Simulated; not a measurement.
# YCu2Sb3: one candidate of a structure search, part 3 of 4

The task: take a trial cell of YCu2Sb3 to zero force and stress.

DFT PBE, scalar-relativistic, plane waves, PAW. The steps go on from the part before.

**4. Final relaxation**

The end of the coarse run is made exact in the group found at a tolerance of 0.06 Å and reduced to its primitive cell.

File input.yaml:

```yaml
crystal:
  lattice:
    - [6.5639602432, 0.0, 0.0]
    - [-3.2819801216, 5.68455632, 0.0]
    - [0.0, 0.0, 3.8710345574]
  atoms:
    - { symbol: "Y", position: [0.0, 0.0, 0.0] }
    - { symbol: Cu, position: [0.3333333333, 0.6666666667, 0.0] }
    - { symbol: Cu, position: [0.6666666667, 0.3333333333, 0.0] }
    - { symbol: Sb, position: [0.5, 0.0, 0.5] }
    - { symbol: Sb, position: [0.5, 0.5, 0.5] }
    - { symbol: Sb, position: [0.0, 0.5, 0.5] }
basis:
  ecutwfc: 420
kpoints:
  mp_grid: { grid: [9, 9, 10] }
hamiltonian:
  xc: pbe
scf:
  occupations: { method: gaussian, width: 0.1 }
output:
  forces: true
  stress: true
  eigenvalues: true
  write_density: true
  write_potential: true
  elf: true
  volumetric_format: npy
relax:
  adjacent_minimum: "off"
  f_tol: 0.01
  max_steps: 80
  cell: { stress_tol: 0.05 }
```

On the command line:

```sh
> dft run input.yaml --threads 1 --pin off --max-ram 2048MiB --backend cpu --events-out ev --progress --plain --runs-dir out
```

Log:

```text
Warning: RAYON_NUM_THREADS=1 ignored (pool sized by the plan → 1); use --threads N
Engine: dft, x86_64-unknown-linux-gnu
Pseudopotentials: kind: paw
Pseudopotential: Y, paw, valence charge 11, recommended cutoff 420 eV (normal), Y.paw
Pseudopotential: Cu, paw, valence charge 19, recommended cutoff 420 eV (normal), Cu.paw
Pseudopotential: Sb, paw, valence charge 15, recommended cutoff 420 eV (normal), Sb.paw
Functional definition: PBE
  parameter kappa = 0.804
  parameter beta = 0.06672455060314922
  exchange = pbe_x(kappa = kappa, mu = beta*pi^2/3)
  correlation = pbe_c(beta = beta)
Crystal: 6 atoms, lattice volume = 144.441 Å³
Basis set: ecut = 420 eV, 2785 PW (Γ), exchange–correlation on 90×90×54 points (8 copies of the dense FFT grid, shifted against one another)
Bands: 57, of which v1, the nominal top of the filled ones, is band 47 counted from 1 (46 counted from 0)
Symmetry: 24 space group operations
Space group: P6/mmm (ITA 191), of the structure as read, at distance tolerance 5.2e-5 Å
k-points: 72 of 810
Non-local potential: Y, projectors of the file, l = 0: 3, l = 1: 2, l = 2: 2, l = 3: 1
Non-local potential: Cu, projectors of the file, l = 0: 3, l = 1: 2, l = 2: 3, l = 3: 1
Non-local potential: Sb, projectors of the file, l = 0: 2, l = 1: 2, l = 2: 2, l = 3: 2
PAW form: soft (Blöchl's): semilocal exchange-correlation on the pseudo side does not see the compensation charge
PAW one-centre angular grid: Y, 590 points (default); XC on 64 Gauss nodes
PAW one-centre angular grid: Cu, 590 points (default); XC on 64 Gauss nodes
PAW one-centre angular grid: Sb, 590 points (default); XC on 64 Gauss nodes
Initial density: superposition of atomic densities (neutral atoms: chi_scale 0, normalization atom), corrected by the library's trained network
Initial wavefunctions: pseudopotential atomic-orbital guess
Functional: x = pbe(κ = 0.804, μ = 0.2195149727645171), c = pbe(β = 0.06672455060314922)
SCF iter   1: F=—  HF=-36552.287972 eV  |F-HF|=—  |Δ(HF+E_count)|=         —  Δρ=2.47e-3  dr2=1.82e-2  ethr=1.77e-3  ⟨swp⟩=7.0  Hψ=15784  notcnv=0
preconditioner: auto → Kerker (q_TF=auto, 2.540 Å⁻¹)  [metal: Δε(μ)=0.010 eV  Ē_g=6.316 eV  σ=0.100 eV  W_gap=0.06  n_scr=44 (ndim 8)  ℏωp=19.5 eV  f_vac=0.000  D(μ)=3.57/eV (n_scr^D=26)]
SCF iter   2: F=—  HF=-36552.287097 eV  |F-HF|=—  |Δ(HF+E_count)|=   8.74e-4  Δρ=1.33e-3  dr2=7.05e-3  ethr=1.93e-5  ⟨swp⟩=2.0  Hψ=5986  notcnv=0
SCF iter   3: F=—  HF=-36552.286270 eV  |F-HF|=—  |Δ(HF+E_count)|=   8.27e-4  Δρ=1.17e-3  dr2=1.81e-3  ethr=7.50e-6  ⟨swp⟩=2.0  Hψ=5329  notcnv=0
SCF iter   4: F=—  HF=-36552.285862 eV  |F-HF|=—  |Δ(HF+E_count)|=   4.08e-4  Δρ=3.82e-4  dr2=2.27e-4  ethr=1.92e-6  ⟨swp⟩=2.0  Hψ=5079  notcnv=0
SCF iter   5: F=—  HF=-36552.285845 eV  |F-HF|=—  |Δ(HF+E_count)|=   1.77e-5  Δρ=9.57e-5  dr2=2.49e-5  ethr=2.42e-7  ⟨swp⟩=2.4  Hψ=5717  notcnv=0
SCF iter   6: F=—  HF=-36552.285848 eV  |F-HF|=—  |Δ(HF+E_count)|=   3.23e-6  Δρ=3.18e-5  dr2=2.92e-6  ethr=2.65e-8  ⟨swp⟩=2.0  Hψ=5427  notcnv=0
SCF iter   7: F=—  HF=-36552.285848 eV  |F-HF|=—  |Δ(HF+E_count)|=   2.29e-7  Δρ=1.21e-5  dr2=1.74e-7  ethr=3.11e-9  ⟨swp⟩=2.0  Hψ=5399  notcnv=0
SCF iter   8: F=-36552.285848 eV  HF=-36552.285848 eV  |F-HF|=9.46e-10  |Δ(HF+E_count)|=   6.00e-8  Δρ=2.25e-6  dr2=8.02e-9  ethr=1.06e-10  ⟨swp⟩=12.4  Hψ=26032  notcnv=0
SCF 1 converged in 8 iterations: F = -36552.285848 eV  dr2 = 8.02e-9
relax step   1: F+E_penalty+E_count = -36552.28584770 eV  Δ(F+E_penalty+E_count) = +0.000e0 eV  max|allowed force component| = 1.542e-18 eV/Å  Δτ_max = 0.0000 Å  P = -0.473 GPa  Ω = 144.441 Å³  (8 SCF iters, dr2 threshold 1.00e-7 eV, accepted)
Crystal: 6 atoms, lattice volume = 141.428 Å³
Initial density: handed on by an earlier stage of this run
Initial wavefunctions: those handed on with the density
iter 1 solved again at ethr=2.12e-5 eV; its pass at ethr=3.10e-3 eV (dr2=1.99e-2 eV) is discarded
SCF iter   1: F=—  HF=-36552.348486 eV  |F-HF|=—  |Δ(HF+E_count)|=         —  Δρ=2.88e-3  dr2=2.01e-2  ethr=2.12e-5  ⟨swp⟩=1.4  Hψ=21916  notcnv=0
preconditioner: auto → Kerker (q_TF=auto, 2.549 Å⁻¹)  [metal: Δε(μ)=0.011 eV  Ē_g=6.340 eV  σ=0.100 eV  W_gap=0.06  n_scr=44 (ndim 8)  ℏωp=19.7 eV  f_vac=0.000  D(μ)=3.84/eV (n_scr^D=26)]
SCF iter   2: F=—  HF=-36552.346014 eV  |F-HF|=—  |Δ(HF+E_count)|=   2.47e-3  Δρ=1.61e-3  dr2=7.71e-3  ethr=2.12e-5  ⟨swp⟩=1.0  Hψ=4105  notcnv=0
SCF iter   3: F=—  HF=-36552.344706 eV  |F-HF|=—  |Δ(HF+E_count)|=   1.31e-3  Δρ=1.37e-3  dr2=2.42e-3  ethr=8.20e-6  ⟨swp⟩=2.0  Hψ=5190  notcnv=0
SCF iter   4: F=—  HF=-36552.344066 eV  |F-HF|=—  |Δ(HF+E_count)|=   6.41e-4  Δρ=3.48e-4  dr2=1.86e-4  ethr=2.58e-6  ⟨swp⟩=2.0  Hψ=5309  notcnv=0
SCF iter   5: F=—  HF=-36552.344036 eV  |F-HF|=—  |Δ(HF+E_count)|=   2.94e-5  Δρ=5.78e-5  dr2=6.66e-6  ethr=1.98e-7  ⟨swp⟩=2.0  Hψ=5226  notcnv=0
SCF iter   6: F=—  HF=-36552.344039 eV  |F-HF|=—  |Δ(HF+E_count)|=   2.44e-6  Δρ=3.17e-5  dr2=2.17e-6  ethr=7.09e-9  ⟨swp⟩=2.0  Hψ=5927  notcnv=0
SCF iter   7: F=-36552.344039 eV  HF=-36552.344039 eV  |F-HF|=5.95e-8  |Δ(HF+E_count)|=   2.20e-7  Δρ=6.13e-6  dr2=7.96e-8  ethr=6.38e-10  ⟨swp⟩=7.8  Hψ=29230  notcnv=0
SCF 2 converged in 7 iterations: F = -36552.344039 eV  dr2 = 7.96e-8
relax step   2: F+E_penalty+E_count = -36552.34403857 eV  Δ(F+E_penalty+E_count) = -5.819e-2 eV  max|allowed force component| = 3.701e-17 eV/Å  Δτ_max = 0.0000 Å  P = +0.330 GPa  Ω = 141.428 Å³  energy of the carried Pulay correction = +7.183e-4 eV  (7 SCF iters, dr2 threshold 6.00e-7 eV, accepted)
Crystal: 6 atoms, lattice volume = 142.472 Å³
Basis set: ecut = 420 eV, 2809 PW (Γ), exchange–correlation on 90×90×54 points (8 copies of the dense FFT grid, shifted against one another)
iter 1 solved again at ethr=4.70e-6 eV; its pass at ethr=3.10e-3 eV (dr2=4.42e-3 eV) is discarded
SCF iter   1: F=—  HF=-36552.345620 eV  |F-HF|=—  |Δ(HF+E_count)|=         —  Δρ=1.42e-3  dr2=4.20e-3  ethr=4.70e-6  ⟨swp⟩=2.0  Hψ=19384  notcnv=0
preconditioner: auto → Kerker (q_TF=auto, 2.546 Å⁻¹)  [metal: Δε(μ)=0.011 eV  Ē_g=6.357 eV  σ=0.100 eV  W_gap=0.06  n_scr=44 (ndim 8)  ℏωp=19.7 eV  f_vac=0.000  D(μ)=3.92/eV (n_scr^D=26)]
SCF iter   2: F=—  HF=-36552.345196 eV  |F-HF|=—  |Δ(HF+E_count)|=   4.24e-4  Δρ=3.54e-4  dr2=7.47e-4  ethr=4.47e-6  ⟨swp⟩=2.0  Hψ=4607  notcnv=0
SCF iter   3: F=—  HF=-36552.345080 eV  |F-HF|=—  |Δ(HF+E_count)|=   1.16e-4  Δρ=3.00e-4  dr2=3.06e-4  ethr=7.94e-7  ⟨swp⟩=2.0  Hψ=4840  notcnv=0
SCF iter   4: F=—  HF=-36552.345037 eV  |F-HF|=—  |Δ(HF+E_count)|=   4.33e-5  Δρ=9.58e-5  dr2=1.36e-5  ethr=3.26e-7  ⟨swp⟩=1.8  Hψ=4319  notcnv=0
SCF iter   5: F=—  HF=-36552.345037 eV  |F-HF|=—  |Δ(HF+E_count)|=   1.55e-7  Δρ=1.63e-5  dr2=6.48e-7  ethr=1.45e-8  ⟨swp⟩=2.0  Hψ=5827  notcnv=0
SCF iter   6: F=-36552.345037 eV  HF=-36552.345037 eV  |F-HF|=5.43e-8  |Δ(HF+E_count)|=   2.26e-7  Δρ=6.09e-6  dr2=1.13e-7  ethr=5.27e-10  ⟨swp⟩=10.6  Hψ=29763  notcnv=0
SCF 3 converged in 6 iterations: F = -36552.345037 eV  dr2 = 1.13e-7
relax step   3: F+E_penalty+E_count = -36552.34503675 eV  Δ(F+E_penalty+E_count) = -9.982e-4 eV  max|allowed force component| = 1.581e-17 eV/Å  Δτ_max = 0.0000 Å  P = -0.122 GPa  Ω = 142.472 Å³  energy of the carried Pulay correction = +4.403e-4 eV  (6 SCF iters, dr2 threshold 4.95e-7 eV, accepted)
Crystal: 6 atoms, lattice volume = 142.218 Å³
iter 1 solved again at ethr=3.20e-7 eV; its pass at ethr=3.10e-3 eV (dr2=3.00e-4 eV) is discarded
SCF iter   1: F=—  HF=-36552.345245 eV  |F-HF|=—  |Δ(HF+E_count)|=         —  Δρ=4.02e-4  dr2=3.07e-4  ethr=3.20e-7  ⟨swp⟩=2.6  Hψ=17402  notcnv=0
preconditioner: auto → Kerker (q_TF=auto, 2.546 Å⁻¹)  [metal: Δε(μ)=0.002 eV  Ē_g=6.342 eV  σ=0.100 eV  W_gap=0.01  n_scr=44 (ndim 8)  ℏωp=19.7 eV  f_vac=0.000  D(μ)=3.95/eV (n_scr^D=26)]
SCF iter   2: F=—  HF=-36552.345227 eV  |F-HF|=—  |Δ(HF+E_count)|=   1.87e-5  Δρ=8.26e-5  dr2=4.51e-5  ethr=3.20e-7  ⟨swp⟩=2.0  Hψ=4697  notcnv=0
SCF iter   3: F=—  HF=-36552.345214 eV  |F-HF|=—  |Δ(HF+E_count)|=   1.25e-5  Δρ=7.52e-5  dr2=2.01e-5  ethr=4.80e-8  ⟨swp⟩=2.0  Hψ=4929  notcnv=0
SCF iter   4: F=—  HF=-36552.345204 eV  |F-HF|=—  |Δ(HF+E_count)|=   1.02e-5  Δρ=2.14e-5  dr2=6.18e-7  ethr=2.14e-8  ⟨swp⟩=1.4  Hψ=4191  notcnv=0
iter 5 did not close the SCF: its close was put off for the readings that it lacked (scf_convergence_deferred on its scf_iter line)
SCF iter   5: F=-36552.345204 eV  HF=-36552.345204 eV  |F-HF|=7.94e-9  |Δ(HF+E_count)|=   9.48e-8  Δρ=4.18e-6  dr2=1.94e-8  ethr=6.58e-10  ⟨swp⟩=2.0  Hψ=5381  notcnv=0
SCF iter   6: F=-36552.345204 eV  HF=-36552.345204 eV  |F-HF|=1.83e-9  |Δ(HF+E_count)|=   2.01e-8  Δρ=1.32e-6  dr2=3.73e-9  ethr=2.06e-11  ⟨swp⟩=6.1  Hψ=25182  notcnv=0
SCF 4 converged in 6 iterations: F = -36552.345204 eV  dr2 = 3.73e-9
relax step   4: F+E_penalty+E_count = -36552.34520421 eV  Δ(F+E_penalty+E_count) = -1.675e-4 eV  max|allowed force component| = 6.939e-18 eV/Å  Δτ_max = 0.0000 Å  P = -0.002 GPa  Ω = 142.218 Å³  energy of the carried Pulay correction = +5.101e-4 eV  (6 SCF iters, dr2 threshold 4.24e-8 eV, accepted)
Initial wavefunctions: pseudopotential atomic-orbital guess (no wavefunctions were taken with the density)
iter 1 solved again at ethr=1.81e-7 eV; its pass at ethr=3.10e-3 eV (dr2=1.70e-4 eV) is discarded
SCF iter   1: F=—  HF=-36552.344013 eV  |F-HF|=—  |Δ(HF+E_count)|=         —  Δρ=2.99e-4  dr2=3.05e-6  ethr=1.81e-7  ⟨swp⟩=3.8  Hψ=26719  notcnv=0
preconditioner: auto → Kerker (q_TF=auto, 2.546 Å⁻¹)  [metal: Δε(μ)=0.005 eV  Ē_g=6.347 eV  σ=0.100 eV  W_gap=0.03  n_scr=44 (ndim 8)  ℏωp=19.7 eV  f_vac=0.000  D(μ)=3.94/eV (n_scr^D=26)]
SCF iter   2: F=—  HF=-36552.344430 eV  |F-HF|=—  |Δ(HF+E_count)|=   4.16e-4  Δρ=1.54e-4  dr2=1.34e-6  ethr=3.24e-9  ⟨swp⟩=2.0  Hψ=5347  notcnv=0
SCF iter   3: F=—  HF=-36552.344566 eV  |F-HF|=—  |Δ(HF+E_count)|=   1.36e-4  Δρ=2.60e-5  dr2=2.01e-7  ethr=1.43e-9  ⟨swp⟩=2.0  Hψ=5136  notcnv=0
SCF iter   4: F=—  HF=-36552.344568 eV  |F-HF|=—  |Δ(HF+E_count)|=   2.23e-6  Δρ=1.88e-6  dr2=3.26e-9  ethr=2.14e-10  ⟨swp⟩=2.0  Hψ=7459  notcnv=0
SCF iter   5: F=—  HF=-36552.344568 eV  |F-HF|=—  |Δ(HF+E_count)|=   3.03e-9  Δρ=1.58e-6  dr2=6.67e-10  ethr=3.47e-12  ⟨swp⟩=2.0  Hψ=7484  notcnv=0
SCF iter   6: F=-36552.344568 eV  HF=-36552.344568 eV  |F-HF|=5.09e-11  |Δ(HF+E_count)|=   1.04e-8  Δρ=2.18e-7  dr2=5.53e-11  ethr=1.00e-12  ⟨swp⟩=5.0  Hψ=19693  notcnv=0
SCF 5 converged in 6 iterations: F = -36552.344568 eV  dr2 = 5.53e-11
relax step   5: F+E_penalty+E_count = -36552.34456834 eV  Δ(F+E_penalty+E_count) = +6.359e-4 eV  max|allowed force component| = 1.437e-29 eV/Å  Δτ_max = 0.0000 Å  P = -0.001 GPa  Ω = 142.218 Å³  stress off target by 4.92e-3 GPa  SCF on the basis re-selected at this cell (its energy is not comparable with the rows above)  (6 SCF iters)
basis re-selected at this cell: Δ(F+E_penalty+E_count) = +6.359e-4 eV, ΔP = +0.001 GPa vs the last step (what re-selecting the basis moved, of the pressure what is left beyond the Pulay correction that the steps carried, after the strain that the cell walked since its last selection, with what the two solves' SCF thresholds leave and, on support functions, any second-order correction that the steps lacked; it is no measure of the basis error at this ecutwfc). This SCF's stress stands 4.92e-3 GPa from its target on what of the cell is left free (relax.cell.stress_tol is 5.00e-2 GPa) and its largest allowed force component is 1.44e-29 eV/Å (relax.f_tol is 1.00e-2 eV/Å): within both
SCF converged after 6 iterations
Free energy (F): -36552.344568 eV
Harris-Foulkes:  -36552.344568 eV  (|F-HF|=5.09e-11)
Internal energy: -36552.324862 eV  (E = F + TS)
E sigma→0 (E₀):  -36552.334715 eV
Entropy (-TS):   -0.019706 eV (-3.284 meV/atom)
Fermi energy:    11.880770 eV
--- Per-component energies (eV) ---
  E_band       = -1459.686997
  E_kinetic    = 1524.033432
  E_local      = -16937.985494  (includes V_loc(G=0)·N_el)
  E_nonlocal   = 1923.593939
  E_hartree    = 7600.448270
  E_xc         = -766.618463
  E_vxc        = -717.463470  (∫ρ·V_xc dr)
  E_paw        = -19883.941930  (= ΣΔE_a)
  E_vpaw       = -2452.761954  (= ΣTr[D̂ρ^β])
  E_aug_tail   = 0.000555  (compensation charges beyond the density's cutoff)
  E_ewald      = -10011.855172
  E_smearing   = -0.019706  (= −TS)
  E_closure    = -0.000000  (closes the sum)
  Σ components = -36552.344568   (vs F -36552.344568, Δ=0.00e0)
--- Forces (eV/Å), atoms counted from 1 ---
  atom   1  Y      0.00000000     0.00000000     0.00000000
  atom   2  Cu     0.00000000     0.00000000     0.00000000
  atom   3  Cu     0.00000000     0.00000000     0.00000000
  atom   4  Sb     0.00000000     0.00000000     0.00000000
  atom   5  Sb     0.00000000    -0.00000000     0.00000000
  atom   6  Sb     0.00000000     0.00000000     0.00000000
  max |Σ_I F_I| component: 2.95e-29 eV/Å
--- Stress (GPa, compression-positive) ---
        0.000777       0.000000       0.000000
        0.000000       0.000777       0.000000
        0.000000       0.000000      -0.004921
  P = ⅓ Tr σ = -0.0011 GPa (-0.011 kbar)
--- Band table (eV; the first three rows and the last of 72) ---
  k-point 0: bands = ["-101.1978", "-101.1978", "-58.6432", "-58.6431", "-58.5487", "-58.5487", "-58.5485", "-58.5485", "-32.3726", "-17.4584", "-17.4313", "-17.4313", "-17.3863", "-17.3463", "-17.3463", "-17.3449", "-17.3449", "-17.3228", "-17.2995", "-17.2995", "-17.2967", "-17.2864", "-17.2864", "-17.2858", "-12.3156", "-12.3156", "-12.1627", "-0.4806", "2.9639", "2.9639", "4.6004", "7.3523", "7.3523", "8.0044", "8.0044", "8.1094", "8.5218", "8.5218", "8.7213", "8.7213", "8.9714", "9.0227", "9.0227", "9.5438", "10.4242", "12.4499", "13.1887", "13.1887", "13.5599", "13.5599", "13.9086", "13.9086", "14.2398", "14.5015", "14.8426", "14.8426", "15.6937"]
  k-point 1: bands = ["-101.1978", "-101.1978", "-58.6432", "-58.6432", "-58.5487", "-58.5487", "-58.5485", "-58.5485", "-32.3721", "-17.4582", "-17.4312", "-17.4312", "-17.3870", "-17.3464", "-17.3464", "-17.3449", "-17.3449", "-17.3218", "-17.2998", "-17.2998", "-17.2967", "-17.2861", "-17.2853", "-17.2853", "-12.3146", "-12.3146", "-12.1716", "-0.4088", "3.0111", "3.0111", "4.6897", "7.3488", "7.3488", "7.9903", "7.9903", "7.9934", "8.4956", "8.4956", "8.7364", "8.7364", "8.9084", "8.9655", "9.0847", "9.0847", "10.6303", "12.5831", "12.5831", "13.0399", "13.4060", "13.4060", "13.9930", "13.9930", "14.2983", "14.3435", "14.8582", "15.0623", "15.0623"]
  k-point 2: bands = ["-101.1978", "-101.1978", "-58.6432", "-58.6432", "-58.5487", "-58.5487", "-58.5485", "-58.5485", "-32.3710", "-17.4575", "-17.4310", "-17.4310", "-17.3888", "-17.3468", "-17.3468", "-17.3449", "-17.3449", "-17.3192", "-17.3007", "-17.3007", "-17.2967", "-17.2867", "-17.2826", "-17.2826", "-12.3119", "-12.3119", "-12.1948", "-0.2048", "3.1421", "3.1421", "4.9470", "7.1887", "7.3327", "7.3327", "7.9475", "7.9475", "8.4758", "8.4758", "8.4855", "8.7834", "8.7834", "8.9395", "9.2012", "9.2012", "11.0858", "11.5128", "11.5128", "12.8039", "13.1644", "13.1644", "13.6604", "14.0880", "14.0880", "14.4608", "15.5056", "15.5056", "16.1760"]
  k-point 71: bands = ["-101.1978", "-101.1978", "-58.6433", "-58.6433", "-58.5487", "-58.5486", "-58.5486", "-58.5484", "-32.3679", "-17.4127", "-17.4086", "-17.4086", "-17.3692", "-17.3692", "-17.3538", "-17.3535", "-17.3535", "-17.3436", "-17.3068", "-17.2970", "-17.2970", "-17.2959", "-17.2959", "-17.2841", "-12.3061", "-12.3061", "-12.2549", "1.5058", "1.5058", "3.2510", "6.1569", "6.1569", "7.5193", "7.5193", "7.7671", "8.1098", "8.5570", "8.5570", "8.6900", "8.7373", "8.7373", "8.8001", "9.1986", "9.5283", "10.0956", "10.0956", "12.1654", "12.1654", "12.2705", "12.2705", "13.4798", "13.7101", "13.7101", "14.2343", "14.6928", "14.6928", "15.4186"]
--- Relaxed structure (4 steps of the walk, 4 accepted, 1 SCFs on fresh bases) ---
  F+E_penalty+E_count = -36552.34456834 eV   max|allowed force component| = 1.437e-29 eV/Å   (the final SCF, on the basis selected at the relaxed cell)
  cell:  # Å, volume = 142.2182 Å³
    - [6.412197466877595, 0.0, 0.0]
    - [-3.2060987334387976, 5.553125900398224, 0.0]
    - [0.0, 0.0, 3.9940246439097127]
  atoms:
    - { symbol: Y, position: [1.5025445828207207e-35, 3.799740576193751e-35, 0.0] }
    - { symbol: Cu, position: [0.33333333333333337, 0.6666666666666669, 0.0] }
    - { symbol: Cu, position: [0.6666666666666667, 0.33333333333333337, 0.0] }
    - { symbol: Sb, position: [0.5, -1.4940156445096167e-35, 0.5] }
    - { symbol: Sb, position: [0.5, 0.5, 0.5] }
    - { symbol: Sb, position: [0.0, 0.5, 0.5] }
```

It took 3.5 min on 1 thread of Intel Xeon Platinum 8375C at 2.90GHz (Ice Lake), shared host; peak memory 0.75 GiB.

Step by step:

| step | E - E(step 1) (eV/cell) | largest force component (eV/Å) | pressure (GPa) | volume (Å³) |
| --- | --- | --- | --- | --- |
| 1 | 0.0000 | 0.0000 | -0.47 | 144.44 |
| 2 | -0.0582 | 0.0000 | 0.33 | 141.43 |
| 3 | -0.0592 | 0.0000 | -0.12 | 142.47 |
| 4 | -0.0594 | 0.0000 | 0.00 | 142.22 |
| 5 | -0.0587 | 0.0000 | 0.00 | 142.22 |

Step 1 is the start. Step 5 repeats the geometry before it on a plane-wave basis chosen anew for that cell, so its energy need not be comparable with the rows above.

|  | before | after | change |
| --- | --- | --- | --- |
| a (Å) | 6.564 | 6.412 | -2.3 % |
| b (Å) | 6.564 | 6.412 | -2.3 % |
| c (Å) | 3.871 | 3.994 | +3.2 % |
| volume (Å³/atom) | 24.07 | 23.70 | -1.5 % |
| shortest distance (Å) | 2.709 | 2.723 | +0.5 % |
| space group (0.01 Å) | P6/mmm | P6/mmm | same |

Forces and stress were held to the start's 24 operations: a distortion of lower symmetry was not tested.

Density in a lattice plane of the grid's cell (edges 6.41 and 6.41 Å, at 0.000 of the third edge), which holds Y and Cu.

Ten even steps from '0' (0.05 e/Å³) to '9' (58.23 e/Å³):
```
000000000000000000000000
000000000000000000000000
000000000000000000000000
000000000000000000000000
000000001110000000000000
000000027610000000000000
000000169400000000000000
000000132000000000000000
000000000000000000000000
000000000000000000000000
000000000000000000000000
000000000000000023100000
000000000000000496100000
000000000000001672000000
000000000000001110000000
000000000000000000000000
000000000000000000000000
000000000000000000000000
000000000000000000000000
000000000000000000000000
```
Columns run along the first of these edges and rows up along the second, over one cell in 24 and 20 even steps from the bottom left corner. Atoms in the plane (fractional): Y at (0.00, 0.00), Cu at (0.33, 0.67), Cu at (0.67, 0.33).

ELF in the same plane.

Values, 12 rows by 12 columns:
```
0.84 0.67 0.08 0.16 0.19 0.18 0.18 0.19 0.17 0.07 0.68 0.85
0.44 0.08 0.17 0.22 0.17 0.17 0.17 0.23 0.17 0.07 0.42 0.68
0.07 0.16 0.22 0.18 0.34 0.32 0.18 0.23 0.17 0.07 0.07 0.07
0.15 0.19 0.17 0.34 0.93 0.34 0.17 0.19 0.15 0.17 0.17 0.17
0.16 0.18 0.17 0.32 0.34 0.17 0.18 0.16 0.19 0.23 0.23 0.19
0.16 0.18 0.17 0.18 0.17 0.18 0.16 0.18 0.17 0.18 0.17 0.18
0.16 0.19 0.23 0.23 0.19 0.16 0.18 0.17 0.34 0.32 0.17 0.18
0.15 0.17 0.17 0.17 0.15 0.19 0.17 0.34 0.93 0.34 0.17 0.19
0.07 0.07 0.07 0.07 0.17 0.23 0.18 0.32 0.34 0.18 0.22 0.16
0.44 0.68 0.42 0.07 0.17 0.23 0.17 0.17 0.17 0.22 0.17 0.08
0.84 0.85 0.68 0.07 0.17 0.19 0.18 0.18 0.19 0.16 0.08 0.67
0.33 0.84 0.44 0.07 0.15 0.16 0.16 0.16 0.15 0.07 0.44 0.84
```
Columns run along the first of these edges and rows up along the second, over one cell in 12 and 12 even steps from the bottom left corner. Atoms in the plane (fractional): Y at (0.00, 0.00), Cu at (0.33, 0.67), Cu at (0.67, 0.33).

Both are smooth fields of the valence electrons: close to the nuclei they are not physical.

Outside the cores ELF peaks at 0.55 beside Sb, off the lines to its neighbours, 1.4 Å from Sb; 0.49 between the atoms, 2.0 Å from Y.

(Part 3 of 4 ends here.)
